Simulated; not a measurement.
# MnS (I-4m2): equation of state, part 2 of 4

Aim: the bulk modulus of MnS (I-4m2) from energies at several volumes around the relaxed one, with shape and atoms relaxed at each.

DFT PBE+U (U_eff = 3.9 eV on Mn 3d), scalar-relativistic, plane waves, PAW.

### Step 3. At 1.020 of the relaxed volume

input.yaml

```yaml
crystal:
  lattice:
    - [0.0, 2.8814928359, -2.8814928359]
    - [0.0, 2.8814928359, 2.8814928359]
    - [5.6889446192, 0.0, 0.0]
  atoms:
    - { symbol: Mn, position: [0.0, 0.0, 0.0], spin: 4.77 }
    - { symbol: S, position: [0.0, 0.5, 0.2499999994] }
    - { symbol: Mn, position: [0.5, 0.5, 0.5], spin: -4.77 }
    - { symbol: S, position: [0.5, 1.0, 0.7500000006] }
basis:
  ecutwfc: 300
  ecutrho_ratio: 4
kpoints:
  mp_grid: { grid: [4, 4, 4] }
hamiltonian:
  xc: pbe
  hubbard:
    sites:
      - { species: Mn, l: d, u_eff: 3.9, starting_ns: start.occupation_matrices }
    ns_hold: { iters: 6 }
scf:
  occupations: { method: gaussian, width: 0.05 }
  lower_state_search: "off"
output:
  forces: true
  stress: true
  eigenvalues: true
  populations: true
magnetization:
  spin_polarized: true
relax:
  f_tol: 0.01
  max_steps: 40
  cell: { stress_tol: 0.1, fix: [volume] }
```

start.occupation_matrices holds the open shells' occupation matrices from the neighbouring geometry.

Command:

```sh
dft run input.yaml --threads 1 --pin off --max-ram 2560MiB --backend cpu --events-out ev --progress --plain --runs-dir out
```

Output:

```text
Warning: basis.ecutwfc = 300 eV is below the records' recommended 420 eV, and the density's cutoff is lower with it unless basis.ecutrho_ratio is high enough to keep the records' density cutoff: compare with a run at a higher cutoff
Warning: basis.ecutrho_ratio = 4 (ecutrho = 1200 eV) is below the records' recommended 1680 eV
Warning: RAYON_NUM_THREADS=1 ignored (pool sized by the plan → 1); use --threads N
Mn: projections on atomic orbitals take those of the free atom [Ne] 3s2 3p6 3d5 4s2, of charge +0.00 (hamiltonian.pseudopotentials.projection_atoms); the dataset's partial waves leave at most 9.0e-7 of an orbital's norm unspanned inside its sphere
S: projections on atomic orbitals take those of the free atom [Ne] 3s2 3p4, of charge +0.00 (hamiltonian.pseudopotentials.projection_atoms); the dataset's partial waves leave at most 1.6e-7 of an orbital's norm unspanned inside its sphere
hamiltonian.hubbard.sites[].starting_ns: atoms 0, 2 take their starting occupation matrices from start.occupation_matrices, whose run converged (SHA-256 )
Engine: dft, x86_64-unknown-linux-gnu
Pseudopotentials: kind: paw
Pseudopotential: Mn, paw, valence charge 15, recommended cutoff 420 eV (normal), Mn.paw
Pseudopotential: S, paw, valence charge 6, recommended cutoff 420 eV (normal), S.paw
Functional definition: PBE
  parameter kappa = 0.804
  parameter beta = 0.06672455060314922
  exchange = pbe_x(kappa = kappa, mu = beta*pi^2/3)
  correlation = pbe_c(beta = beta)
Crystal: 4 atoms, lattice volume = 94.471 Å³
Basis set: ecut = 300 eV, 1085 PW (Γ), exchange–correlation on 48×48×72 points (8 copies of the dense FFT grid, shifted against one another)
Bands: 31, of which v1, the nominal top of the filled ones, is band 21 counted from 1 (20 counted from 0)
Symmetry: 8 space group operations
Space group: P-4m2 (ITA 115), of the structure as read, at distance tolerance 4.6e-5 Å
Magnetic group: BNS 115.290 (UNI 950), of the structure as read, at distance tolerance 4.6e-5 Å
k-points: 18 of 64 (time reversal used)
Non-local potential: Mn, projectors of the file, l = 0: 3, l = 1: 2, l = 2: 3, l = 3: 1
Non-local potential: S, projectors of the file, l = 0: 2, l = 1: 2, l = 2: 2
PAW form: soft (Blöchl's): semilocal exchange-correlation on the pseudo side does not see the compensation charge
PAW one-centre angular grid: Mn, 590 points (default); XC on 64 Gauss nodes
PAW one-centre angular grid: S, 110 points (default); XC on 64 Gauss nodes
Initial density: superposition of atomic densities (chi_scale 0.1, normalization cell, long waves kept (reshape's long-wave potential 0.00 eV rms))
Starting moments: Σ|m| = 9.54 μB on 2 of 4 sites
Starting magnetic order: antiferromagnet; a translation exchanges its spin sublattices: spin-degenerate at every k-point
Initial wavefunctions: pseudopotential atomic-orbital guess
Functional: x = pbe(κ = 0.804, μ = 0.2195149727645171), c = pbe(β = 0.06672455060314922)
WARN: the translation (0.5, 0.5, 0.5) carries every atom to within crystal.symmetry.tolerance of an atom of its element with the starting moment reversed, but both spin channels are solved: site 3 translated lies 1.20e-9 (fractional; 6.83e-9 Å) from site 1 (counted from 0 in this solve's list of atoms, which can differ from the deck's where the deck declares a space group, asks for a supercell or sets defects), and one channel is solved only where every such distance is under 5.68e-14 (fractional). A two-channel solve makes about twice the Hamiltonian applications of a one-channel solve. Where the deck types every atom, coordinates typed digit for digit as the partner's plus the translation, between 0 and 1 (0.2553 and 0.7553), lie under that distance; relaxed ones, or ones converted from Cartesian, may not. crystal.symmetry.spin_inversion_symmetry: false solves both channels without this notice (see the input reference for what else it changes)
SCF iter   1: F=—  HF=-9602.532795 eV  |F-HF|=—  |Δ(HF+E_count)|=         —  Δρ=3.89e-2 (↑3.89e-2 ↓3.89e-2)  dr2=4.66e0  dr2_m=1.06e-1  M=0.000 μB ∫|m|=9.368 μB  β_m=1.00  ethr=3.10e-3  ⟨swp⟩=5.3  Hψ=4277  notcnv=0  defer=10
preconditioner: auto → Resta (q_TF=auto, 2.384 Å⁻¹)  ε∞=5.4  [insulator: Δε(μ)=2.413 eV  Ē_g=9.284 eV  σ=0.050 eV  W_gap=1.00  n_scr=20 (ndim 8)  ℏωp=19.5 eV  f_vac=0.002  D(μ)=0.00/eV (n_scr^D=0)  ε∞_Penn≈5.4]
spin=Collinear: Resta preconditioning applied to the charge; magnetization (m = ρ↑ − ρ↓) channel mixes plain (no charge-response kernel on spin).
SCF iter   2: F=—  HF=-9602.370980 eV  |F-HF|=—  |Δ(HF+E_count)|=   1.62e-1  Δρ=1.67e-2 (↑1.67e-2 ↓1.67e-2)  dr2=9.80e-1  dr2_m=4.15e-2  M=0.000 μB ∫|m|=9.584 μB  β_m=1.00  ethr=3.10e-3  ⟨swp⟩=2.2  Hψ=2124  notcnv=0  defer=126
SCF iter   3: F=—  HF=-9602.239102 eV  |F-HF|=—  |Δ(HF+E_count)|=   1.32e-1  Δρ=7.01e-3 (↑7.01e-3 ↓7.01e-3)  dr2=2.23e-1  dr2_m=4.24e-3  M=0.000 μB ∫|m|=9.674 μB  β_m=1.00  ethr=2.33e-3  ⟨swp⟩=2.6  Hψ=1956  notcnv=0  defer=124
SCF iter   4: F=—  HF=-9602.250300 eV  |F-HF|=—  |Δ(HF+E_count)|=   1.12e-2  Δρ=3.12e-3 (↑3.12e-3 ↓3.12e-3)  dr2=2.15e-2  dr2_m=1.37e-3  M=0.000 μB ∫|m|=9.720 μB  β_m=1.00  ethr=5.30e-4  ⟨swp⟩=2.1  Hψ=1680  notcnv=0  defer=124
SCF iter   5: F=—  HF=-9602.284010 eV  |F-HF|=—  |Δ(HF+E_count)|=   3.37e-2  Δρ=1.30e-3 (↑1.30e-3 ↓1.30e-3)  dr2=4.38e-3  dr2_m=1.40e-4  M=0.000 μB ∫|m|=9.731 μB  β_m=1.00  ethr=5.12e-5  ⟨swp⟩=2.0  Hψ=1804  notcnv=0  defer=124
SCF iter   6: F=—  HF=-9602.295647 eV  |F-HF|=—  |Δ(HF+E_count)|=   1.16e-2  Δρ=6.64e-4 (↑6.64e-4 ↓6.64e-4)  dr2=7.63e-4  dr2_m=1.64e-5  M=0.000 μB ∫|m|=9.733 μB  β_m=1.00  ethr=1.04e-5  ⟨swp⟩=2.0  Hψ=1594  notcnv=0  defer=124
SCF iter   7: F=—  HF=-9602.301145 eV  |F-HF|=—  |Δ(HF+E_count)|=   5.50e-3  Δρ=3.68e-4 (↑3.68e-4 ↓3.68e-4)  dr2=2.65e-4  dr2_m=4.67e-5  M=0.000 μB ∫|m|=9.734 μB  β_m=0.30  ethr=1.82e-6  ⟨swp⟩=2.0  Hψ=1962  notcnv=0  defer=124
Mixer restart at iter 7: flushing history
spin-set hold released at iteration 7 (site moments contracting): the magnetisation degrees of freedom join the quasi-Newton model from the next iteration; the mixer history was flushed
SCF iter   8: F=—  HF=-9602.303386 eV  |F-HF|=—  |Δ(HF+E_count)|=         —  Δρ=2.16e-4 (↑2.16e-4 ↓2.16e-4)  dr2=6.79e-5  dr2_m=2.04e-5  M=0.000 μB ∫|m|=9.733 μB  β_m=0.30  ethr=6.31e-7  ⟨swp⟩=2.1  Hψ=1786  notcnv=0  defer=114
SCF iter   9: F=—  HF=-9602.304569 eV  |F-HF|=—  |Δ(HF+E_count)|=   1.18e-3  Δρ=1.72e-4 (↑1.72e-4 ↓1.72e-4)  dr2=3.82e-5  dr2_m=1.35e-5  M=0.000 μB ∫|m|=9.733 μB  β_m=0.65  ethr=1.62e-7  ⟨swp⟩=2.0  Hψ=1758  notcnv=0  defer=114
[... 2 lines left out ...]
SCF iter  12: F=—  HF=-9602.305825 eV  |F-HF|=—  |Δ(HF+E_count)|=   5.43e-6  Δρ=1.65e-5 (↑1.65e-5 ↓1.65e-5)  dr2=7.27e-7  dr2_m=8.87e-8  M=0.000 μB ∫|m|=9.732 μB  β_m=0.88  ethr=4.93e-9  ⟨swp⟩=2.0  Hψ=1422  notcnv=0  defer=114
SCF iter  13: F=-9602.305827 eV  HF=-9602.305827 eV  |F-HF|=1.14e-7  |Δ(HF+E_count)|=   1.80e-6  Δρ=3.68e-6 (↑3.68e-6 ↓3.67e-6)  dr2=7.07e-8  dr2_m=2.54e-9  M=0.000 μB ∫|m|=9.732 μB  ethr=2.38e-10  ⟨swp⟩=7.3  Hψ=5020  notcnv=0
SCF 1 converged in 13 iterations: F = -9602.305827 eV  dr2 = 7.07e-8
relax step   1: F+E_penalty+E_count = -9602.30582736 eV  Δ(F+E_penalty+E_count) = +0.000e0 eV  max|allowed force component| = 4.514e-8 eV/Å  Δτ_max = 0.0000 Å  P = -1.055 GPa  Ω = 94.471 Å³  fix = [volume]  reactions: volume -1.055 GPa  (13 SCF iters, dr2 threshold 1.00e-7 eV, accepted)
Initial density: handed on by an earlier stage of this run
Starting moments: Σ|m| = 9.54 μB on 2 of 4 sites; this step starts from the density that it was given
Initial wavefunctions: pseudopotential atomic-orbital guess (no wavefunctions were taken with the density)
the translation (0.5, 0.5, 0.5) carries every atom to within crystal.symmetry.tolerance of an atom of its element with the starting moment reversed, but both spin channels are solved: site 3 translated lies 1.20e-9 (fractional; 6.83e-9 Å) from site 1 (counted from 0 in this solve's list of atoms, which can differ from the deck's where the deck declares a space group, asks for a supercell or sets defects), and one channel is solved only where every such distance is under 5.68e-14 (fractional). A two-channel solve makes about twice the Hamiltonian applications of a one-channel solve. Where the deck types every atom, coordinates typed digit for digit as the partner's plus the translation, between 0 and 1 (0.2553 and 0.7553), lie under that distance; relaxed ones, or ones converted from Cartesian, may not. crystal.symmetry.spin_inversion_symmetry: false solves both channels without this notice (see the input reference for what else it changes)
iter 1 solved again at ethr=1.38e-7 eV; its pass at ethr=3.10e-3 eV (dr2=5.81e-5 eV) is discarded
SCF iter   1: F=—  HF=-9602.305827 eV  |F-HF|=—  |Δ(HF+E_count)|=         —  Δρ=3.72e-6 (↑3.72e-6 ↓3.72e-6)  dr2=7.06e-8  dr2_m=2.73e-9  M=0.000 μB ∫|m|=9.732 μB  β_m=0.30  ethr=1.38e-7  ⟨swp⟩=3.0  Hψ=7142  notcnv=0
preconditioner: auto → Resta (q_TF=auto, 2.384 Å⁻¹)  ε∞=5.2  [insulator: Δε(μ)=2.602 eV  Ē_g=9.511 eV  σ=0.050 eV  W_gap=1.00  n_scr=20 (ndim 8)  ℏωp=19.5 eV  f_vac=0.057  D(μ)=0.00/eV (n_scr^D=0)  ε∞_Penn≈5.2]
spin=Collinear: Resta preconditioning applied to the charge; magnetization (m = ρ↑ − ρ↓) channel mixes plain (no charge-response kernel on spin).
SCF iter   2: F=—  HF=-9602.305827 eV  |F-HF|=—  |Δ(HF+E_count)|=   4.46e-8  Δρ=2.68e-6 (↑2.68e-6 ↓2.68e-6)  dr2=4.65e-8  dr2_m=7.02e-10  M=0.000 μB ∫|m|=9.732 μB  β_m=0.65  ethr=1.68e-10  ⟨swp⟩=2.5  Hψ=1625  notcnv=0
SCF iter   3: F=—  HF=-9602.305827 eV  |F-HF|=—  |Δ(HF+E_count)|=   8.76e-8  Δρ=1.45e-6 (↑1.44e-6 ↓1.45e-6)  dr2=1.12e-8  dr2_m=1.87e-10  M=0.000 μB ∫|m|=9.732 μB  β_m=0.68  ethr=1.11e-10  ⟨swp⟩=2.0  Hψ=1514  notcnv=0
SCF iter   4: F=—  HF=-9602.305827 eV  |F-HF|=—  |Δ(HF+E_count)|=   1.91e-8  Δρ=2.47e-7 (↑2.42e-7 ↓2.47e-7)  dr2=5.93e-11  dr2_m=3.43e-11  M=0.000 μB ∫|m|=9.732 μB  β_m=0.84  ethr=2.67e-11  ⟨swp⟩=2.0  Hψ=1559  notcnv=0
SCF iter   5: F=—  HF=-9602.305827 eV  |F-HF|=—  |Δ(HF+E_count)|=  8.73e-11  Δρ=4.53e-8 (↑4.53e-8 ↓4.15e-8)  dr2=1.18e-11  dr2_m=1.19e-13  M=0.000 μB ∫|m|=9.732 μB  β_m=0.86  ethr=1.00e-12  ⟨swp⟩=1.0  Hψ=1116  notcnv=0
SCF iter   6: F=—  HF=-9602.305827 eV  |F-HF|=—  |Δ(HF+E_count)|=  1.27e-11  Δρ=2.79e-8 (↑1.80e-8 ↓2.79e-8)  dr2=2.57e-12  dr2_m=1.05e-13  M=0.000 μB ∫|m|=9.732 μB  β_m=0.93  ethr=1.00e-12  ⟨swp⟩=1.0  Hψ=1116  notcnv=0
SCF iter   7: F=-9602.305827 eV  HF=-9602.305827 eV  |F-HF|=0.00e0  |Δ(HF+E_count)|=  3.64e-12  Δρ=1.96e-8 (↑1.27e-8 ↓1.96e-8)  dr2=7.16e-13  dr2_m=4.30e-14  M=0.000 μB ∫|m|=9.732 μB  ethr=1.00e-12  ⟨swp⟩=1.7  Hψ=2454  notcnv=0
SCF 2 converged in 7 iterations: F = -9602.305827 eV  dr2 = 7.16e-13
relax step   2: F+E_penalty+E_count = -9602.30582739 eV  Δ(F+E_penalty+E_count) = -3.131e-8 eV  max|allowed force component| = 1.012e-7 eV/Å  Δτ_max = 0.0000 Å  P = -1.055 GPa  Ω = 94.471 Å³  fix = [volume]  reactions: volume -1.055 GPa  stress off target by 5.45e-2 GPa on what of the cell is left free  SCF on the basis re-selected at this cell (its energy is not comparable with the rows above)  (7 SCF iters)
basis re-selected at this cell: Δ(F+E_penalty+E_count) = -3.131e-8 eV, ΔP = -0.000 GPa vs the last step (what re-selecting the basis moved, of the pressure what is left beyond the Pulay correction that the steps carried, after the strain that the cell walked since its last selection, with what the two solves' SCF thresholds leave and, on support functions, any second-order correction that the steps lacked; it is no measure of the basis error at this ecutwfc). This SCF's stress stands 5.45e-2 GPa from its target on what of the cell is left free (relax.cell.stress_tol is 1.00e-1 GPa) and its largest allowed force component is 1.01e-7 eV/Å (relax.f_tol is 1.00e-2 eV/Å): within both
SCF converged after 7 iterations
Stability not checked: this state was not tested for a lower state beside it, because at the end of the SCF the Hubbard occupations were still held fixed (held_rows; see scf.lower_state_search)
Magnetization: 0.0000 μB (21.0000 up, 21.0000 down)
Absolute magnetization: 9.7320 μB (∫|ρ↑−ρ↓|, with the PAW one-centre terms)
Spin contamination: 4.9576 ħ² per cell (⟨S²⟩ above its minimum at these occupations)
Per-site moments (μB) at R_I (Å): [(4.362717965743428, 1.0249820844096666), (-1.3308767943695294e-8, 1.0249820844096669), (-4.362717996081148, 1.0249820860214858), (-1.3308766682941624e-8, 1.0249820844096666)]
Free energy (F): -9602.305827 eV
Harris-Foulkes:  -9602.305827 eV  (|F-HF|=0.00e0)
Internal energy: -9602.305827 eV  (E = F + TS)
E sigma→0 (E₀):  -9602.305827 eV
Fermi energy:    6.490539 eV
--- Per-component energies (eV) ---
  E_band       = -770.898371
  E_kinetic    = 806.707851
  E_local      = -5722.510741  (includes V_loc(G=0)·N_el)
  E_nonlocal   = 565.512313
  E_hartree    = 2344.061413
  E_xc         = -414.345809
  E_vxc        = -455.960350  (∫ρ·V_xc dr)
  E_hubbard    = 1.128805  (on-site DFT+U / exact-exchange correction)
  E_vhub       = -18.219278  (the Hubbard potential's part of the band-sum identity)
  E_paw        = -3817.651687  (= ΣΔE_a)
  E_vpaw       = -634.550964  (= ΣTr[D̂ρ^β])
  E_aug_tail   = -0.000027  (compensation charges beyond the density's cutoff)
  E_ewald      = -3365.207945
  E_smearing   = -0.000000  (= −TS)
  E_closure    = 0.000000  (closes the sum)
  Σ components = -9602.305827   (vs F -9602.305827, Δ=0.00e0)
  E_U(N_0), held occupations = 1.128805602 eV
--- Specified on-site occupations, and those of the state reported ---
  electrons in the specified blocks: 10.5168 specified, 10.5010 found
  site 0 (l=d) ↓: largest change of an orbital's occupation 0.0029; electrons 0.2896 specified, 0.2794 found; spectral distance 0.0048
  site 2 (l=d) ↑: largest change of an orbital's occupation 0.0029; electrons 0.2896 specified, 0.2794 found; spectral distance 0.0048
  site 2 (l=d) ↓: largest change of an orbital's occupation 0.0007; electrons 4.9689 specified, 4.9711 found; spectral distance 0.0011
  site 0 (l=d) ↑: largest change of an orbital's occupation 0.0007; electrons 4.9689 specified, 4.9711 found; spectral distance 0.0011
--- Forces (eV/Å), atoms counted from 1 ---
  atom   1  Mn     0.00000000    -0.00000000    -0.00000000
  atom   2  S      0.00000010    -0.00000000     0.00000000
  atom   3  Mn     0.00000000    -0.00000000     0.00000000
  atom   4  S     -0.00000010     0.00000000     0.00000000
  max |Σ_I F_I| component: 7.81e-18 eV/Å
--- Stress (GPa, compression-positive) ---
       -1.109942      -0.000000      -0.000000
        0.000000      -1.028249       0.000000
       -0.000000       0.000000      -1.028249
  P = ⅓ Tr σ = -1.0555 GPa (-10.555 kbar)
--- Band table (eV; the first three rows and the last of 36) ---
  k-point 0 ↑: bands = ["-75.8282", "-70.9172", "-44.5544", "-44.5414", "-44.5414", "-39.7313", "-39.7285", "-39.7285", "-6.6497", "-5.9093", "0.6449", "0.6833", "0.6833", "0.8659", "1.3114", "2.4586", "3.5251", "3.5251", "4.9452", "5.1894", "5.1894", "7.7910", "8.7668", "8.9383", "9.3380", "10.0775", "10.0775", "10.8784", "11.6767", "12.7982", "12.7982"]
  k-point 1 ↑: bands = ["-75.8282", "-70.9172", "-44.5563", "-44.5425", "-44.5425", "-39.7327", "-39.7293", "-39.7293", "-6.5499", "-6.0262", "0.5787", "0.6659", "0.6659", "0.8619", "1.3074", "2.6369", "3.5878", "3.5878", "4.5490", "5.1398", "5.1398", "8.4352", "8.9684", "9.2268", "9.3326", "9.9342", "9.9342", "10.6248", "11.6707", "12.4162", "13.2555"]
  k-point 2 ↑: bands = ["-75.8282", "-70.9172", "-44.5564", "-44.5428", "-44.5428", "-39.7327", "-39.7294", "-39.7294", "-6.3104", "-6.2816", "0.5221", "0.6523", "0.6523", "0.8660", "1.3106", "2.8403", "3.6552", "3.6552", "4.1912", "5.0866", "5.0866", "8.9493", "9.3336", "9.4868", "9.8122", "9.8122", "9.8855", "9.9334", "11.4554", "12.1060", "14.1438"]
  k-point 17 ↓: bands = ["-75.8283", "-70.9172", "-44.5551", "-44.5429", "-44.5429", "-39.7317", "-39.7304", "-39.7304", "-5.9232", "-5.9232", "0.6662", "0.9863", "1.0799", "1.3424", "1.3424", "2.3154", "2.5195", "3.1436", "3.4070", "3.4070", "3.6496", "8.7137", "8.7137", "9.1363", "9.4160", "9.5566", "11.8347", "11.8347", "12.1081", "13.4068", "13.7545"]
Occupation matrices written to <dir>
--- Relaxed structure (1 steps of the walk, 1 accepted, 1 SCFs on fresh bases) ---
  F+E_penalty+E_count = -9602.30582739 eV   max|allowed force component| = 1.012e-7 eV/Å   (the final SCF, on the basis selected at the relaxed cell)
  cell:  # Å, volume = 94.4706 Å³
    - [0.0, 2.8814928359, -2.8814928359]
    - [0.0, 2.8814928359, 2.8814928359]
    - [5.6889446192, 0.0, 0.0]
  atoms:
    - { symbol: Mn, position: [0.0, 0.0, 0.0] }
    - { symbol: S, position: [0.0, 0.5, 0.24999999940000003] }
    - { symbol: Mn, position: [0.5, 0.5, 0.5] }
    - { symbol: S, position: [0.5, 1.0, 0.7500000006] }
--- Löwdin populations: 4 sites ---
  site symbol       q [e]    m [muB]
     0     Mn     13.8495     4.7329
     1      S      7.0080    -0.0000
     2     Mn     13.8495    -4.7329
     3      S      7.0080    -0.0000
  spilling = 0.006785 (of n_electrons = 42.000000)
```

Wall time 15 s (1 thread of Intel Xeon Platinum 8259CL at 2.50GHz (Skylake/Cascade Lake), shared host); peak memory 0.46 GiB.

How the relaxation went:

```csv
step,energy from step 1 (meV/atom),largest force component (eV/Å),pressure (GPa),volume (Å³/atom)
1,0.0,0.000,-1.06,23.618
2,0.0,0.000,-1.06,23.618
```

Step 1 is the start. Step 2 repeats the geometry before it on a plane-wave basis chosen anew for the final cell, which leaves the energy as it was. The run keeps the 8 symmetry operations that it found, so it can't reach a distortion that breaks them.

Read off: volume 23.618 Å³/atom, pressure -1.06 GPa, mesh gap 2.60 eV, moments in the atoms' spheres Mn 4.36, -4.36 μB.

[end of part 2 of 4]
